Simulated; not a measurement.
## MgCdS2 under changes of volume

One of the cells (19.521 Å³/atom); the others are scaled copies at fixed shape and fractional positions:

```
CELL_PARAMETERS angstrom
3.80768 0.00000 0.00000
0.00000 3.80768 0.00000
0.00000 0.00000 5.38570
ATOMIC_POSITIONS crystal
Cd 0.00000 0.00000 0.00000
S 0.50000 0.50000 0.00000
S 0.00000 0.00000 0.50000
Mg 0.50000 0.50000 0.50000
```

The cell comes from a database or a generator and needn't be the stable form of this composition.

| Item | Value |
| --- | --- |
| Program | unnamed code |
| Functional | r2SCAN |
| Potentials or basis | built-in PAW |
| Cutoff | 500 eV (not typed: the program's choice for these potentials) |
| k mesh | 7 × 7 × 5 |
| Occupations | fermi-dirac, width 0.05 eV |
| Spin | no spin polarisation |

| volume (Å³/atom) | energy over the lowest point (meV/atom) | pressure (GPa) | gap on the mesh (eV) |
| --- | --- | --- | --- |
| 18.350 | 9.04 | 3.8 | 1.30 |
| 18.740 | 2.25 | 1.8 | 1.30 |
| 19.131 | 0.00 | 0.1 | 1.29 |
| 19.521 | 1.82 | -1.5 | 1.29 |
| 19.911 | 7.28 | -2.9 | 1.28 |
| 20.302 | 16.02 | -4.2 | 1.27 |
| 20.692 | ? | ? | ? |

What does the run at 20.692 Å³/atom give?

Energy over the lowest point 27.68 meV/atom; pressure -5.3 GPa; gap on the mesh 1.24 eV.

Worked out: A Birch-Murnaghan fit of order 3 (a polynomial in V^(-2/3)) to the other rows has its minimum at 19.14 Å³/atom with B0 = V·E''(V) = 82 GPa and B' = 4.4 at fixed shape and positions, which overstates the stiffness. It gives 27.66 meV/atom at 20.692 Å³/atom, against the run's 27.68, and -dE/dV = -5.3 GPa, against -5.3. A straight line through the other rows of the gap, of slope -0.296 eV per unit of ln V, extrapolates to 1.27 eV, against the run's 1.24.

Energies are extrapolated to zero smearing.

Caveats: odd divisions of the mesh miss points on the zone boundary, where band edges often lie, so the gap on the mesh can be too wide; the PAW data sets come from PBE, with cores solved anew for the run's functional, which leaves a small shift of forces and pressure.

A mesh can miss the band edges. Spin-orbit coupling on Cd is left out.

Run times: 7 timed runs behind this (r2SCAN single point; inputs of 4 atoms) needed 4.6 to 5.9 s of wall time each (median 5.1 s), on 2 threads of Arm Neoverse V1. Launch command: `dft run input.yaml --threads 2 --pin off --max-ram 5632MiB --backend cpu --events-out ev --progress --plain --runs-dir out`. The hosts were shared, so the times are rough. The program was a development build.
